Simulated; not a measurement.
## Molecular dynamics of Ca₈H₇Br₈, charge -1

input.yaml

```yaml
accuracy: low
crystal:
  lattice:
    - [7.674574, 0.0, 0.0]
    - [0.0, 7.674574, 0.0]
    - [0.0, 0.0, 8.27881]
  atoms:
    - { symbol: Ca, position: [-0.01848316, 0.23835971, 0.14733888] }
    - { symbol: Ca, position: [0.26154726, 0.01919568, 0.87989038] }
    - { symbol: H, position: [-0.02188057, -0.00135694, -0.02244551] }
    - { symbol: Br, position: [0.01702298, 0.26868054, 0.67296617] }
    - { symbol: Br, position: [0.25541664, 0.01875066, 0.31528126] }
    - { symbol: Ca, position: [0.01686054, 0.75665726, 0.09708105] }
    - { symbol: Ca, position: [0.24475597, 0.52455261, 0.82121529] }
    - { symbol: H, position: [0.22896851, 0.78364474, 0.0079084] }
    - { symbol: H, position: [-0.00931914, 0.47465407, -0.01628948] }
    - { symbol: Br, position: [-0.00251209, 0.77018881, 0.664254] }
    - { symbol: Br, position: [0.25936136, 0.48447026, 0.37161395] }
    - { symbol: Ca, position: [0.49369396, 0.2658584, 0.17135501] }
    - { symbol: Ca, position: [0.75336271, -0.01664477, 0.83419746] }
    - { symbol: H, position: [0.74154564, 0.26350855, -0.02520614] }
    - { symbol: H, position: [0.5748606, -0.01162619, 0.05744263] }
    - { symbol: Br, position: [0.50261462, 0.21757561, 0.68038807] }
    - { symbol: Br, position: [0.73529519, 0.00658843, 0.34720408] }
    - { symbol: Ca, position: [0.53539622, 0.74455107, 0.14163718] }
    - { symbol: Ca, position: [0.78262372, 0.51885057, 0.80590394] }
    - { symbol: H, position: [0.75748276, 0.7326432, -0.05251037] }
    - { symbol: H, position: [0.46611517, 0.44892613, -0.02190279] }
    - { symbol: Br, position: [0.49730325, 0.75733137, 0.70206204] }
    - { symbol: Br, position: [0.76706938, 0.51608992, 0.28173165] }
total_charge: -1
basis:
  ecutwfc: 500.0
kpoints:
  mp_grid: { grid: [1, 1, 1] }
hamiltonian:
  xc: r2scan
scf:
  occupations: { method: fermi_dirac, width: 0.05 }
  lower_state_search: "off"
md:
  timestep: 0.75
  n_steps: 220
  ensemble: nve
  temperature: 1950.0
  initial_velocities: maxwell_boltzmann
  seed: 558496
```

Launched with:

```bash
$ dft run input.yaml --threads 2 --pin off --max-ram 5120MiB --backend cpu --events-out ev --progress --plain --runs-dir out
```

It goes on from the last frame of an earlier run, with new velocities.

Output, in part (step lines):

```
md step     0: t =     0.00 fs  T =  1950.0 K  F+E_penalty+E_count = -37050.53107909 eV  E_kin = 5.545254 eV  conserved = -37044.98582513 eV  (10 SCF iters)
md step     1: t =     0.75 fs  T =  1884.8 K  F+E_penalty+E_count = -37050.34448945 eV  E_kin = 5.359940 eV  conserved = -37044.98454970 eV  (9 SCF iters)
md step     2: t =     1.50 fs  T =  1831.5 K  F+E_penalty+E_count = -37050.19208244 eV  E_kin = 5.208294 eV  conserved = -37044.98378846 eV  (9 SCF iters)
md step     3: t =     2.25 fs  T =  1794.3 K  F+E_penalty+E_count = -37050.08630907 eV  E_kin = 5.102614 eV  conserved = -37044.98369531 eV  (9 SCF iters)
md step     4: t =     3.00 fs  T =  1774.1 K  F+E_penalty+E_count = -37050.02931158 eV  E_kin = 5.045172 eV  conserved = -37044.98413939 eV  (9 SCF iters)
md step     5: t =     3.75 fs  T =  1768.8 K  F+E_penalty+E_count = -37050.01477352 eV  E_kin = 5.029981 eV  conserved = -37044.98479253 eV  (5 SCF iters)
md step     6: t =     4.50 fs  T =  1774.9 K  F+E_penalty+E_count = -37050.03265855 eV  E_kin = 5.047308 eV  conserved = -37044.98535058 eV  (4 SCF iters)
md step     7: t =     5.25 fs  T =  1789.2 K  F+E_penalty+E_count = -37050.07374444 eV  E_kin = 5.088049 eV  conserved = -37044.98569570 eV  (4 SCF iters)
[... lines left out ...]
```

The steps, from the saved trajectory:

```csv
time (fs),T (K),potential energy less start (eV),conserved less start (meV/atom)
0,1950,0.000,0.00
5.25,1789,0.457,0.01
10.5,1967,-0.050,-0.06
15.75,2036,-0.247,-0.09
21,1779,0.486,0.03
26.25,2047,-0.283,-0.30
31.5,1973,-0.064,0.02
36.75,1813,0.387,-0.06
42,1621,0.937,0.06
47.25,1797,0.433,-0.04
52.5,1772,0.502,-0.14
57.75,1538,1.172,-0.02
63,1506,1.263,0.03
68.25,1732,0.617,-0.15
73.5,1580,1.053,0.02
78.75,1520,1.222,0.01
84,1680,0.766,-0.07
89.25,1698,0.717,-0.01
94.5,1631,0.904,-0.06
99.75,1455,1.409,0.04
105,1558,1.113,-0.11
110.25,1255,1.977,-0.01
115.5,1179,2.191,-0.05
120.75,1271,1.929,-0.05
126,1136,2.316,0.01
131.25,1086,2.456,-0.02
136.5,1088,2.450,-0.04
141.75,1191,2.160,0.02
147,1338,1.737,-0.11
152.25,1205,2.119,0.03
157.5,1356,1.690,-0.01
162.75,1465,1.377,-0.08
```

The run went to its last step. The conserved energy stayed within 0.33 meV per atom of its start (net change 0.035 meV per atom), so the integration is sound. A run of 0.17 ps of so small a system gives no equilibrium averages. Limits of this set-up: coarse k mesh, a small cell, in which the defect meets its images, low accuracy level, charged cell in a uniform background, uncorrected.

Mean squared displacements from the first frame to the last, about the centre of mass: Ca 0.36 Å², H 0.52 Å², Br 0.58 Å².

Last frame:

```xyz
23
Lattice="7.6746 0.0000 0.0000 0.0000 7.6746 0.0000 0.0000 0.0000 8.2788" Properties=species:S:1:pos:R:3
Ca -0.197 1.651 1.566
Ca 1.915 0.051 6.842
H -0.266 -0.188 0.665
Br 0.764 1.445 4.734
Br 1.909 0.227 2.129
Ca -0.196 5.626 1.911
Ca 1.879 3.698 7.133
H 1.756 5.789 0.148
H -0.225 3.611 0.617
Br -0.539 5.922 5.485
Br 2.448 4.434 2.729
Ca 3.983 2.076 1.270
Ca 6.053 0.376 7.171
H 5.629 2.117 0.244
H 4.063 0.508 -0.339
Br 4.154 2.009 5.397
Br 5.500 -0.066 2.646
Ca 3.772 5.859 1.044
Ca 6.047 4.059 7.239
H 5.676 5.887 0.349
H 3.415 3.753 -0.075
Br 3.568 5.652 5.883
Br 5.626 3.706 3.425
```

Run time: 20 min on 2 threads of Intel(R) Xeon(R) Platinum 8488C (Sapphire Rapids), on a shared host, peak memory 1 GiB.
